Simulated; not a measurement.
ScBi: convergence with k mesh

Input of the first run (k mesh 3 × 3 × 3); the others differ in this setting and in those tied to it:

input.yaml

```yaml
crystal:
  lattice:
    - [0.0, 3.0120973178, 3.0120973178]
    - [3.0120973178, 0.0, 3.0120973178]
    - [3.0120973178, 3.0120973178, 0.0]
  atoms:
    - { symbol: Bi, position: [0.0, 0.0, 0.0] }
    - { symbol: Sc, position: [0.5, 0.5, 0.5] }
hamiltonian:
  xc: r2scan
  pseudopotentials: { kind: nc }
kpoints:
  mp_grid: { grid: [3, 3, 3] }
scf:
  occupations: { method: gaussian, width: 0.1 }
output:
  forces: true
  stress: true
  eigenvalues: true
```

Potentials or basis: NC.

Run with:

```sh
$ dft run input.yaml --threads 2 --pin off --max-ram 5632MiB --backend cpu --events-out ev --progress --plain --runs-dir out
```

The cell comes from a database or a generator and needn't be the stable form of this composition.

Hardware: 2 threads of Arm Neoverse V2, with other jobs on the host.

The values tried are 3 × 3 × 3, 4 × 4 × 4, 5 × 5 × 5, 6 × 6 × 6, 7 × 7 × 7, 9 × 9 × 9, 11 × 11 × 11, 13 × 13 × 13, loosest first. From which on does the energy stay within 1 meV/atom of the tightest run that finished?

From 6 × 6 × 6 on.

```csv
k mesh,"energy less the tightest run, at zero smearing (meV/atom)",pressure (GPa),SCF cycles,CPU time (s),peak memory (GiB)
3 × 3 × 3,90.24,-0.35,7,5.4,0.82
4 × 4 × 4,11.20,-0.43,7,7.1,0.83
5 × 5 × 5,3.50,-0.34,8,8.6,0.85
6 × 6 × 6,0.92,-0.33,8,12,0.89
7 × 7 × 7,0.49,-0.38,7,13,0.91
9 × 9 × 9,0.59,-0.40,8,21,0.96
11 × 11 × 11,0.22,-0.43,8,31,0.99
13 × 13 × 13,0.00,-0.41,8,45,1.1
```

Against the tightest run, the pressure stays within 0.1 GPa from 3 × 3 × 3 on. Meshes of other sizes hit other points, so gaps and Fermi surfaces needn't settle smoothly. The tightest run that finished is the yardstick and may itself not be fully converged.

